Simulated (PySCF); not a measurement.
**Changing the system itself: Tl⁻ (triplet)**

How does Tl⁻ (triplet) answer to another spin, charge, distance or environment?

Program: PySCF 2.14.0. Level of theory: method and basis as typed in the scripts. These are calculated values, not measurements.

3 further runs of the same task are left out: 1 for a known fault of the program, 2 that didn't finish.

## Step 1: The atom

Tl⁻ (triplet): 1 atom, charge -1, spin multiplicity 3.

## Step 2: The run that the others are compared with

Input file input.py:

```python
from pyscf import gto, dft

mol = gto.M(
    atom='Tl 0 0 0',
    basis='sbkjc',
    ecp={'Tl': 'sbkjc'},
    charge=-1,
    spin=2,
    symmetry=True,
    verbose=4,
)
mf = dft.UKS(mol, xc='bhandhlyp')
mf.kernel()
mf.mulliken_pop()
mf.dip_moment()
print('orbital energies (hartree):', [e[max(0, n-3):n+3].round(4) for e, n in zip(mf.mo_energy, mol.nelec)])
```

Started as:

```console
OMP_NUM_THREADS=1 python input.py
```

Its log is not repeated here.

Base result: E(SCF) = -172.531643 Eh, 9 cycles, ⟨S²⟩ = 2.002.

The triplet is typed in the script; nothing here shows that it is the ground state.

## Step 3: Electric field 0.005 a.u.

Edit 1 changes electric field: none → 0.005 a.u.; point-group symmetry: on → off.

Edit input.py of step 2 so:

```diff
@@ -8,3 +8,2 @@
     spin=2,
-    symmetry=True,
     verbose=4,
@@ -12,2 +11,7 @@
 mf = dft.UKS(mol, xc='bhandhlyp')
+field = 0.005  # electric field along z, atomic units
+h = mf.get_hcore() + field*mol.intor('int1e_r')[2]
+mf.get_hcore = lambda *args: h
+e_nuc = mol.energy_nuc() - field*mol.atom_charges() @ mol.atom_coords()[:, 2]
+mf.energy_nuc = lambda *args: e_nuc
 mf.kernel()
```

Started as:

```console
OMP_NUM_THREADS=1 python input.py
```

Log:

```text
PySCF version 2.14.0

[INPUT] verbose = 4
[INPUT] num. atoms = 1
[INPUT] num. electrons = 22
[INPUT] charge = -1
[INPUT] spin (= nelec alpha-beta = 2S) = 2
[INPUT] symmetry False subgroup None
[INPUT] Mole.unit = angstrom
[INPUT] Symbol           X                Y                Z      unit          X                Y                Z       unit  Magmom
[INPUT]  1 Tl     0.000000000000   0.000000000000   0.000000000000 AA    0.000000000000   0.000000000000   0.000000000000 Bohr   0.0

nuclear repulsion = 0
number of shells = 11
number of NR pGTOs = 57
number of NR cGTOs = 31
basis = sbkjc
ecp = {'Tl': 'sbkjc'}

******** <class 'pyscf.dft.uks.UKS'> ********
method = UKS
initial guess = minao
damping factor = 0
level_shift factor = 0
DIIS = <class 'pyscf.scf.diis.CDIIS'>
diis_start_cycle = 1
diis_space = 8
diis_damp = 0
SCF conv_tol = 1e-09
SCF conv_tol_grad = None
SCF max_cycles = 50
direct_scf = True
direct_scf_tol = 1e-13
number electrons alpha = 12  beta = 10
XC library pyscf.dft.libxc version 7.0.0
    S. Lehtola, C. Steigemann, M. J.T. Oliveira, and M. A.L. Marques.,  SoftwareX 7, 1–5 (2018)
XC functionals = bhandhlyp
    A. D. Becke.,  J. Chem. Phys. 98, 1372 (1993)
    Defined through Gaussian implementation.
radial grids:
    Treutler-Ahlrichs [JCP 102, 346 (1995); DOI:10.1063/1.469408] (M4) radial grids

becke partition: Becke, JCP 88, 2547 (1988); DOI:10.1063/1.454033
pruning grids: <function nwchem_prune>
grids dens level: 3
symmetrized grids: False
atomic radii adjust function: <function treutler_atomic_radii_adjust>
small_rho_cutoff = 0
Set gradient conv threshold to 3.16228e-05
tot grids = 22928
init E= -172.696813943336

[... the frontier-level lines of each cycle are left out ...]

cycle= 1 E= -163.070526731588  delta_E= 9.63  |g|= 4.26  |ddm|= 4.92

cycle= 2 E= -169.342218687062  delta_E= -6.27  |g|= 3.47  |ddm|= 6.72
cycle= 3 E= -172.186281713101  delta_E= -2.84  |g|= 0.848  |ddm|= 3.09
cycle= 4 E= -172.529955801157  delta_E= -0.344  |g|= 0.0336  |ddm|= 1.91
cycle= 5 E= -172.53263963724  delta_E= -0.00268  |g|= 0.0122  |ddm|= 0.216
cycle= 6 E= -172.532841744313  delta_E= -0.000202  |g|= 0.00161  |ddm|= 0.067
cycle= 7 E= -172.532846972964  delta_E= -5.23e-06  |g|= 0.000248  |ddm|= 0.0134
cycle= 8 E= -172.53284704612  delta_E= -7.32e-08  |g|= 6.98e-05  |ddm|= 0.00141
cycle= 9 E= -172.532847050109  delta_E= -3.99e-09  |g|= 8.87e-06  |ddm|= 0.000262
cycle= 10 E= -172.532847050295  delta_E= -1.86e-10  |g|= 1.48e-06  |ddm|= 7.72e-05
Extra cycle  E= -172.532847050302  delta_E= -6.48e-12  |g|= 5.06e-07  |ddm|= 1.32e-05
converged SCF energy = -172.532847050302  <S^2> = 2.0032567  2S+1 = 3.0021704
 ** Mulliken pop       alpha | beta **
pop of  0 Tl 5s        1.00312 | 1.00287
pop of  0 Tl 6s        0.55813 | 0.62148
pop of  0 Tl 7s        0.41584 | 0.34892
pop of  0 Tl 8s        0.02429 | 0.02583
pop of  0 Tl 5px       0.98892 | 0.98889
pop of  0 Tl 5py       0.98912 | 0.98942
pop of  0 Tl 5pz       0.98892 | 0.98889
pop of  0 Tl 6px       0.22495 | 0.00493
pop of  0 Tl 6py       0.00796 | 0.00540
pop of  0 Tl 6pz       0.22553 | 0.00504
pop of  0 Tl 7px       0.76240 | -0.00005
pop of  0 Tl 7py       0.00786 | -0.00013
pop of  0 Tl 7pz       0.77061 | 0.00028
pop of  0 Tl 8px       0.01329 | 0.00624
pop of  0 Tl 8py       0.00544 | 0.00531
pop of  0 Tl 8pz       0.01334 | 0.00625
pop of  0 Tl 5dxy      0.66721 | 0.67231
pop of  0 Tl 5dyz      0.66722 | 0.67233
pop of  0 Tl 5dz^2     0.66706 | 0.67470
pop of  0 Tl 5dxz      0.66698 | 0.67583
pop of  0 Tl 5dx2-y2    0.66721 | 0.67240
pop of  0 Tl 6dxy      0.25780 | 0.25939
pop of  0 Tl 6dyz      0.25777 | 0.25937
pop of  0 Tl 6dz^2     0.25548 | 0.25831
pop of  0 Tl 6dxz      0.25434 | 0.25777
pop of  0 Tl 6dx2-y2    0.25781 | 0.25944
pop of  0 Tl 7dxy      0.07499 | 0.06831
pop of  0 Tl 7dyz      0.07501 | 0.06830
pop of  0 Tl 7dz^2     0.07757 | 0.06710
pop of  0 Tl 7dxz      0.07874 | 0.06640
pop of  0 Tl 7dx2-y2    0.07507 | 0.06850
In total            12.00000 | 10.00000
 ** Mulliken atomic charges   ( Nelec_alpha | Nelec_beta ) **
charge of  0Tl =     -1.00000  (    12.00000     10.00000 )

WARN: System has nonzero charge -1; the dipole moment is origin-dependent.
Location of origin: [0. 0. 0.]

Dipole moment(X, Y, Z, Debye): -0.00000,  0.00000,  0.62790
orbital energies (hartree): [array([-0.1955,  0.0607,  0.0609,  0.1631,  0.353 ,  0.4643]), array([-0.4624, -0.4624, -0.146 ,  0.1728,  0.1946,  0.1948])]
```

It took 1.4 s on 1 thread of Arm Neoverse V1, shared host.

Outcome: E(SCF) = -172.532847 Eh, 10 cycles, ⟨S²⟩ = 2.003.

## Step 4: Electric field -0.01 a.u.

Edit 2 changes electric field: none → -0.01 a.u.; point-group symmetry: on → off.

Edit input.py of step 2 so:

```diff
@@ -8,3 +8,2 @@
     spin=2,
-    symmetry=True,
     verbose=4,
@@ -12,2 +11,7 @@
 mf = dft.UKS(mol, xc='bhandhlyp')
+field = -0.01  # electric field along z, atomic units
+h = mf.get_hcore() + field*mol.intor('int1e_r')[2]
+mf.get_hcore = lambda *args: h
+e_nuc = mol.energy_nuc() - field*mol.atom_charges() @ mol.atom_coords()[:, 2]
+mf.energy_nuc = lambda *args: e_nuc
 mf.kernel()
```

Started as:

```console
OMP_NUM_THREADS=1 python input.py
```

Log:

```text
[... 50 set-up lines left out, the same as in an earlier log ...]
init E= -172.696813943336

[... the frontier-level lines of each cycle are left out ...]

cycle= 1 E= -163.325846713624  delta_E= 9.37  |g|= 4.29  |ddm|= 4.88

cycle= 2 E= -169.396616841523  delta_E= -6.07  |g|= 3.44  |ddm|= 6.66
cycle= 3 E= -172.218049354104  delta_E= -2.82  |g|=  0.8  |ddm|= 3.13
cycle= 4 E= -172.532058840879  delta_E= -0.314  |g|= 0.0346  |ddm|= 1.86
cycle= 5 E= -172.534476265212  delta_E= -0.00242  |g|= 0.013  |ddm|=  0.2
cycle= 6 E= -172.534692117149  delta_E= -0.000216  |g|= 0.00172  |ddm|= 0.0696
cycle= 7 E= -172.534698021498  delta_E= -5.9e-06  |g|= 0.000324  |ddm|= 0.0144
cycle= 8 E= -172.534698181183  delta_E= -1.6e-07  |g|= 8.89e-05  |ddm|= 0.00188
cycle= 9 E= -172.53469819146  delta_E= -1.03e-08  |g|= 1.28e-05  |ddm|= 0.000574
cycle= 10 E= -172.534698191995  delta_E= -5.35e-10  |g|= 1.72e-06  |ddm|= 0.000153
Extra cycle  E= -172.534698192003  delta_E= -8.01e-12  |g|= 5.81e-07  |ddm|= 1.56e-05
converged SCF energy = -172.534698192003  <S^2> = 2.0033028  2S+1 = 3.0022011
 ** Mulliken pop       alpha | beta **
pop of  0 Tl 5s        1.00310 | 1.00288
pop of  0 Tl 6s        0.56258 | 0.61900
pop of  0 Tl 7s        0.41574 | 0.35014
pop of  0 Tl 8s        0.02447 | 0.02576
pop of  0 Tl 5px       0.98894 | 0.98897
pop of  0 Tl 5py       0.98909 | 0.98935
pop of  0 Tl 5pz       0.98892 | 0.98889
pop of  0 Tl 6px       0.19576 | 0.00500
pop of  0 Tl 6py       0.03750 | 0.00534
pop of  0 Tl 6pz       0.22078 | 0.00538
pop of  0 Tl 7px       0.65941 | -0.00006
pop of  0 Tl 7py       0.11034 | -0.00011
pop of  0 Tl 7pz       0.77071 | 0.00126
pop of  0 Tl 8px       0.01222 | 0.00611
pop of  0 Tl 8py       0.00650 | 0.00544
pop of  0 Tl 8pz       0.01325 | 0.00626
pop of  0 Tl 5dxy      0.66719 | 0.67237
pop of  0 Tl 5dyz      0.66719 | 0.67278
pop of  0 Tl 5dz^2     0.66710 | 0.67466
pop of  0 Tl 5dxz      0.66703 | 0.67533
pop of  0 Tl 5dx2-y2    0.66719 | 0.67237
pop of  0 Tl 6dxy      0.25785 | 0.25941
pop of  0 Tl 6dyz      0.25736 | 0.25914
pop of  0 Tl 6dz^2     0.25553 | 0.25831
pop of  0 Tl 6dxz      0.25486 | 0.25798
pop of  0 Tl 6dx2-y2    0.25785 | 0.25941
pop of  0 Tl 7dxy      0.07501 | 0.06839
pop of  0 Tl 7dyz      0.07547 | 0.06806
pop of  0 Tl 7dz^2     0.07772 | 0.06711
pop of  0 Tl 7dxz      0.07831 | 0.06668
pop of  0 Tl 7dx2-y2    0.07501 | 0.06839
In total            12.00000 | 10.00000
 ** Mulliken atomic charges   ( Nelec_alpha | Nelec_beta ) **
charge of  0Tl =     -1.00000  (    12.00000     10.00000 )

WARN: System has nonzero charge -1; the dipole moment is origin-dependent.
Location of origin: [0. 0. 0.]

Dipole moment(X, Y, Z, Debye): -0.00000, -0.00000, -1.25357
orbital energies (hartree): [array([-0.1961,  0.0599,  0.0606,  0.1628,  0.3525,  0.464 ]), array([-0.4628, -0.4628, -0.1466,  0.1726,  0.1938,  0.1946])]
```

Run time: 1.4 s. Hardware: 1 thread of Arm Neoverse V1, shared host.

Outcome: E(SCF) = -172.534698 Eh, 10 cycles, ⟨S²⟩ = 2.003.

## Step 5: Septet

Edit 3 changes spin (2S): 2 → 6.

Edit input.py of step 2 so:

```diff
@@ -7,3 +7,3 @@
     charge=-1,
-    spin=2,
+    spin=6,
     symmetry=True,
```

Started as:

```console
OMP_NUM_THREADS=1 python input.py
```

Log:

```text
[lines on the frontier levels of each cycle are left out]
[... 6 set-up lines left out, the same as in an earlier log ...]
[INPUT] spin (= nelec alpha-beta = 2S) = 6
[INPUT] symmetry True subgroup None
[... 5 set-up lines left out, the same as in an earlier log ...]
point group symmetry = SO3
symmetry origin: [0. 0. 0.]
symmetry axis x: [1. 0. 0.]
symmetry axis y: [0. 1. 0.]
symmetry axis z: [0. 0. 1.]
num. orbitals of irrep s+0 = 4
num. orbitals of irrep p-1 = 4
num. orbitals of irrep p+0 = 4
num. orbitals of irrep p+1 = 4
num. orbitals of irrep d-2 = 3
num. orbitals of irrep d-1 = 3
num. orbitals of irrep d+0 = 3
num. orbitals of irrep d+1 = 3
num. orbitals of irrep d+2 = 3
[... 6 set-up lines left out, the same as in an earlier log ...]
******** <class 'pyscf.dft.uks_symm.SymAdaptedUKS'> ********
method = SymAdaptedUKS
[... 12 set-up lines left out, the same as in an earlier log ...]
number electrons alpha = 14  beta = 8
[... 11 set-up lines left out, the same as in an earlier log ...]
symmetrized grids: True
[... 2 set-up lines left out, the same as in an earlier log ...]
Freeze 0 electrons in irreps []
    22 free electrons in irreps s+0 p-1 p+0 p+1 d-2 d-1 d+0 d+1 d+2
[... 2 set-up lines left out, the same as in an earlier log ...]
init E= -172.696813943336

cycle= 1 E= -161.846800393962  delta_E= 10.9  |g|= 4.17  |ddm|= 9.95

cycle= 2 E= -168.547192557933  delta_E= -6.7  |g|= 3.33  |ddm|= 8.67

cycle= 3 E= -171.441045615585  delta_E= -2.89  |g|= 0.731  |ddm|= 7.22

cycle= 4 E= -171.655273394522  delta_E= -0.214  |g|= 0.0812  |ddm|= 1.18

cycle= 5 E= -171.661220773451  delta_E= -0.00595  |g|= 0.00957  |ddm|= 0.282

cycle= 6 E= -171.661273113859  delta_E= -5.23e-05  |g|= 0.00138  |ddm|= 0.0138

cycle= 7 E= -171.661274258222  delta_E= -1.14e-06  |g|= 0.000207  |ddm|= 0.00207

cycle= 8 E= -171.661274279241  delta_E= -2.1e-08  |g|= 1.34e-05  |ddm|= 0.000383

cycle= 9 E= -171.661274279349  delta_E= -1.07e-10  |g|= 1.38e-06  |ddm|= 3.43e-05

Extra cycle  E= -171.661274279351  delta_E= -2.25e-12  |g|= 6.91e-07  |ddm|= 4.82e-06
converged SCF energy = -171.661274279351  <S^2> = 12.001114  2S+1 = 7.0003184
 ** Mulliken pop       alpha | beta **
pop of  0 Tl 5s        0.99953 | 1.00851
pop of  0 Tl 6s        0.93551 | -0.01687
pop of  0 Tl 7s        1.01552 | 0.00457
pop of  0 Tl 8s        0.04944 | 0.00379
pop of  0 Tl 5px       0.98629 | 0.98400
pop of  0 Tl 5py       0.98629 | 0.98400
pop of  0 Tl 5pz       0.98381 | 0.98474
pop of  0 Tl 6px       0.54012 | -0.00068
pop of  0 Tl 6py       0.54012 | -0.00068
pop of  0 Tl 6pz       0.48767 | 0.00032
pop of  0 Tl 7px       0.45030 | 0.00068
pop of  0 Tl 7py       0.45030 | 0.00068
pop of  0 Tl 7pz       0.50433 | 0.00054
pop of  0 Tl 8px       0.02329 | 0.01600
pop of  0 Tl 8py       0.02329 | 0.01600
pop of  0 Tl 8pz       0.02419 | 0.01441
pop of  0 Tl 5dxy      0.70375 | 0.71990
pop of  0 Tl 5dyz      0.69975 | 0.71425
pop of  0 Tl 5dz^2     0.69840 | 0.71213
pop of  0 Tl 5dxz      0.69975 | 0.71425
pop of  0 Tl 5dx2-y2    0.71103 | 0.00000
pop of  0 Tl 6dxy      0.24687 | 0.23954
pop of  0 Tl 6dyz      0.24831 | 0.24202
pop of  0 Tl 6dz^2     0.24878 | 0.24304
pop of  0 Tl 6dxz      0.24831 | 0.24202
pop of  0 Tl 6dx2-y2    0.24384 | 0.00000
pop of  0 Tl 7dxy      0.04938 | 0.04055
pop of  0 Tl 7dyz      0.05193 | 0.04372
pop of  0 Tl 7dz^2     0.05283 | 0.04483
pop of  0 Tl 7dxz      0.05193 | 0.04372
pop of  0 Tl 7dx2-y2    0.04513 | 0.00000
In total            14.00000 | 8.00000
 ** Mulliken atomic charges   ( Nelec_alpha | Nelec_beta ) **
charge of  0Tl =     -1.00000  (    14.00000      8.00000 )

WARN: System has nonzero charge -1; the dipole moment is origin-dependent.
Location of origin: [0. 0. 0.]

Dipole moment(X, Y, Z, Debye):  0.00000,  0.00000,  0.00000
orbital energies (hartree): [array([-0.0452, -0.0295,  0.1809,  0.3576,  0.3576,  0.3706]), array([-0.6837, -0.6837, -0.6707, -0.38  , -0.0911,  0.1569])]
```

Wall time 1.4 s (1 thread of Arm Neoverse V1, shared host).

This run: E(SCF) = -171.661274 Eh (+23.6839 eV from the base), 9 cycles, ⟨S²⟩ = 12.001.

This is not the lowest spin state: the same input with spin=2 ends 23.68 eV lower.

## Step 6: Charge +0 (doublet)

Edit 4 changes charge: -1 → 0; spin (2S): 2 → 1.

Edit input.py of step 2 so:

```diff
@@ -6,4 +6,4 @@
     ecp={'Tl': 'sbkjc'},
-    charge=-1,
-    spin=2,
+    charge=0,
+    spin=1,
     symmetry=True,
```

Started as:

```console
OMP_NUM_THREADS=1 python input.py
```

Log:

```text
[lines on the frontier levels of each cycle are left out]
[... 4 set-up lines left out, the same as in an earlier log ...]
[INPUT] num. electrons = 21
[INPUT] charge = 0
[INPUT] spin (= nelec alpha-beta = 2S) = 1
[... 40 set-up lines left out, the same as in an earlier log ...]
number electrons alpha = 11  beta = 10
[... 15 set-up lines left out, the same as in an earlier log ...]
    21 free electrons in irreps s+0 p-1 p+0 p+1 d-2 d-1 d+0 d+1 d+2
[... 2 set-up lines left out, the same as in an earlier log ...]
init E= -172.696813943336

cycle= 1 E= -160.662634321031  delta_E=   12  |g|= 4.39  |ddm|= 4.95
cycle= 2 E= -169.406491731082  delta_E= -8.74  |g|= 3.53  |ddm|= 6.77
cycle= 3 E= -172.190023795104  delta_E= -2.78  |g|= 0.954  |ddm|= 2.65
cycle= 4 E= -172.54340514363  delta_E= -0.353  |g|= 0.0394  |ddm|= 1.83
cycle= 5 E= -172.546373799578  delta_E= -0.00297  |g|= 0.00963  |ddm|= 0.24
cycle= 6 E= -172.546488107725  delta_E= -0.000114  |g|= 0.00135  |ddm|= 0.0382
cycle= 7 E= -172.54649226306  delta_E= -4.16e-06  |g|= 0.000137  |ddm|= 0.0103
cycle= 8 E= -172.546492285917  delta_E= -2.29e-08  |g|= 1.43e-05  |ddm|= 0.000878
cycle= 9 E= -172.546492285994  delta_E= -7.76e-11  |g|= 7.55e-07  |ddm|= 2.15e-05
Extra cycle  E= -172.546492285995  delta_E= -9.38e-13  |g|= 1.85e-07  |ddm|= 3.55e-06
converged SCF energy = -172.546492285995  <S^2> = 0.75040698  2S+1 = 2.0004069
 ** Mulliken pop       alpha | beta **
pop of  0 Tl 5s        1.00264 | 1.00255
pop of  0 Tl 6s        0.67677 | 0.69936
pop of  0 Tl 7s        0.29332 | 0.27027
pop of  0 Tl 8s        0.02726 | 0.02782
pop of  0 Tl 5px       0.98888 | 0.98854
pop of  0 Tl 5py       0.98911 | 0.98945
pop of  0 Tl 5pz       0.98912 | 0.98944
pop of  0 Tl 6px       0.38021 | 0.00491
pop of  0 Tl 6py       0.00563 | 0.00543
pop of  0 Tl 6pz       0.00562 | 0.00544
pop of  0 Tl 7px       0.61549 | -0.00007
pop of  0 Tl 7py      -0.00016 | -0.00015
pop of  0 Tl 7pz      -0.00016 | -0.00015
pop of  0 Tl 8px       0.01542 | 0.00662
pop of  0 Tl 8py       0.00542 | 0.00527
pop of  0 Tl 8pz       0.00542 | 0.00527
pop of  0 Tl 5dxy      0.66818 | 0.67385
pop of  0 Tl 5dyz      0.66893 | 0.66997
pop of  0 Tl 5dz^2     0.66872 | 0.67129
pop of  0 Tl 5dxz      0.66818 | 0.67388
pop of  0 Tl 5dx2-y2    0.66827 | 0.67385
pop of  0 Tl 6dxy      0.25980 | 0.26087
pop of  0 Tl 6dyz      0.26340 | 0.26321
pop of  0 Tl 6dz^2     0.26221 | 0.26242
pop of  0 Tl 6dxz      0.25979 | 0.26085
pop of  0 Tl 6dx2-y2    0.25984 | 0.26088
pop of  0 Tl 7dxy      0.07202 | 0.06528
pop of  0 Tl 7dyz      0.06767 | 0.06683
pop of  0 Tl 7dz^2     0.06907 | 0.06630
pop of  0 Tl 7dxz      0.07203 | 0.06527
pop of  0 Tl 7dx2-y2    0.07189 | 0.06526
In total            11.00000 | 10.00000
 ** Mulliken atomic charges   ( Nelec_alpha | Nelec_beta ) **
charge of  0Tl =     -0.00000  (    11.00000     10.00000 )
Dipole moment(X, Y, Z, Debye):  0.00000,  0.00000,  0.00000
orbital energies (hartree): [array([-0.7104, -0.4114, -0.1392, -0.0314, -0.0314,  0.1661]), array([-0.7067, -0.7067, -0.3828, -0.0255, -0.0255, -0.0034])]
```

It took 1.4 s on 1 thread of Arm Neoverse V1, shared host.

Result: E(SCF) = -172.546492 Eh (-0.4041 eV from the base), 9 cycles, ⟨S²⟩ = 0.750.

## Step 7: Electric field 0.05 a.u.

Edit 5 changes electric field: none → 0.05 a.u.; point-group symmetry: on → off.

Edit input.py of step 2 so:

```diff
@@ -8,3 +8,2 @@
     spin=2,
-    symmetry=True,
     verbose=4,
@@ -12,2 +11,7 @@
 mf = dft.UKS(mol, xc='bhandhlyp')
+field = 0.05  # electric field along z, atomic units
+h = mf.get_hcore() + field*mol.intor('int1e_r')[2]
+mf.get_hcore = lambda *args: h
+e_nuc = mol.energy_nuc() - field*mol.atom_charges() @ mol.atom_coords()[:, 2]
+mf.energy_nuc = lambda *args: e_nuc
 mf.kernel()
```

Started as:

```console
OMP_NUM_THREADS=1 python input.py
```

Log:

```text
[... 50 set-up lines left out, the same as in an earlier log ...]
init E= -172.696813943336
[... the frontier-level lines of each cycle are left out ...]

cycle= 1 E= -165.685908851929  delta_E= 7.01  |g|= 4.24  |ddm|= 4.63
cycle= 2 E= -169.923187823223  delta_E= -4.24  |g|= 3.09  |ddm|= 6.17
cycle= 3 E= -172.456311880056  delta_E= -2.53  |g|= 0.472  |ddm|= 3.28
cycle= 4 E= -172.589660120679  delta_E= -0.133  |g|= 0.0579  |ddm|=  1.4
cycle= 5 E= -172.592100013342  delta_E= -0.00244  |g|= 0.012  |ddm|= 0.244
cycle= 6 E= -172.592356461547  delta_E= -0.000256  |g|= 0.00285  |ddm|= 0.121
cycle= 7 E= -172.592372389681  delta_E= -1.59e-05  |g|= 0.000891  |ddm|= 0.0359
cycle= 8 E= -172.592374002743  delta_E= -1.61e-06  |g|= 0.000129  |ddm|= 0.0116
cycle= 9 E= -172.592374059513  delta_E= -5.68e-08  |g|= 2.87e-05  |ddm|= 0.00212
cycle= 10 E= -172.592374062  delta_E= -2.49e-09  |g|= 4.22e-06  |ddm|= 0.000248
cycle= 11 E= -172.59237406204  delta_E= -3.98e-11  |g|= 5.44e-07  |ddm|= 2.7e-05
Extra cycle  E= -172.59237406204  delta_E= -1.71e-13  |g|= 2.11e-07  |ddm|= 1.98e-06
converged SCF energy = -172.59237406204  <S^2> = 2.0040635  2S+1 = 3.0027078
 ** Mulliken pop       alpha | beta **
pop of  0 Tl 5s        1.00242 | 1.00321
pop of  0 Tl 6s        0.67822 | 0.53929
pop of  0 Tl 7s        0.41059 | 0.39102
pop of  0 Tl 8s        0.02914 | 0.02342
pop of  0 Tl 5px       0.98889 | 0.98899
pop of  0 Tl 5py       0.98908 | 0.98958
pop of  0 Tl 5pz       0.98908 | 0.98903
pop of  0 Tl 6px       0.23636 | 0.00508
pop of  0 Tl 6py       0.00771 | 0.00563
pop of  0 Tl 6pz       0.10395 | 0.01408
pop of  0 Tl 7px       0.74761 | 0.00001
pop of  0 Tl 7py       0.00598 | -0.00006
pop of  0 Tl 7pz       0.76912 | 0.03351
pop of  0 Tl 8px       0.01337 | 0.00626
pop of  0 Tl 8py       0.00540 | 0.00527
pop of  0 Tl 8pz       0.01091 | 0.00661
pop of  0 Tl 5dxy      0.66682 | 0.67298
pop of  0 Tl 5dyz      0.66738 | 0.67185
pop of  0 Tl 5dz^2     0.66816 | 0.67390
pop of  0 Tl 5dxz      0.66774 | 0.67547
pop of  0 Tl 5dx2-y2    0.66683 | 0.67304
pop of  0 Tl 6dxy      0.25898 | 0.25930
pop of  0 Tl 6dyz      0.25933 | 0.25905
pop of  0 Tl 6dz^2     0.25682 | 0.25792
pop of  0 Tl 6dxz      0.25552 | 0.25745
pop of  0 Tl 6dx2-y2    0.25899 | 0.25936
pop of  0 Tl 7dxy      0.07421 | 0.06772
pop of  0 Tl 7dyz      0.07318 | 0.06868
pop of  0 Tl 7dz^2     0.08149 | 0.06770
pop of  0 Tl 7dxz      0.08246 | 0.06674
pop of  0 Tl 7dx2-y2    0.07429 | 0.06790
In total            12.00000 | 10.00000
 ** Mulliken atomic charges   ( Nelec_alpha | Nelec_beta ) **
charge of  0Tl =     -1.00000  (    12.00000     10.00000 )

WARN: System has nonzero charge -1; the dipole moment is origin-dependent.
Location of origin: [0. 0. 0.]

Dipole moment(X, Y, Z, Debye):  0.00000, -0.00000,  5.96538
orbital energies (hartree): [array([-0.2116,  0.036 ,  0.0527,  0.1557,  0.3412,  0.4555]), array([-0.4736, -0.4735, -0.1625,  0.1657,  0.1707,  0.1879])]
```

It took 1.4 s on 1 thread of Arm Neoverse V1, shared host.

Outcome: E(SCF) = -172.592374 Eh, 11 cycles, ⟨S²⟩ = 2.004.

## Step 8: All runs together

```tsv
run	E(SCF) (hartree)	from base (eV)	cycles	gap, α spin (eV)
base	-172.531643	0	9	2.73
electric field 0.005 a.u.	-172.532847	not comparable	10	2.78
electric field -0.01 a.u.	-172.534698	not comparable	10	2.78
septet	-171.661274	+23.6839	9	4.81
charge +0 (doublet)	-172.546492	-0.4041	9	2.93
electric field 0.05 a.u.	-172.592374	not comparable	11	2.80
```

**Reading.** The highest filled level of this anion is positive: the basis lacks diffuse functions or the electron is not bound, so these numbers hang on the basis. The septet solution found lies 23.68 eV above the base triplet at this geometry and level. At the SCF level, going to the doublet with one electron fewer costs -0.40 eV at fixed geometry.
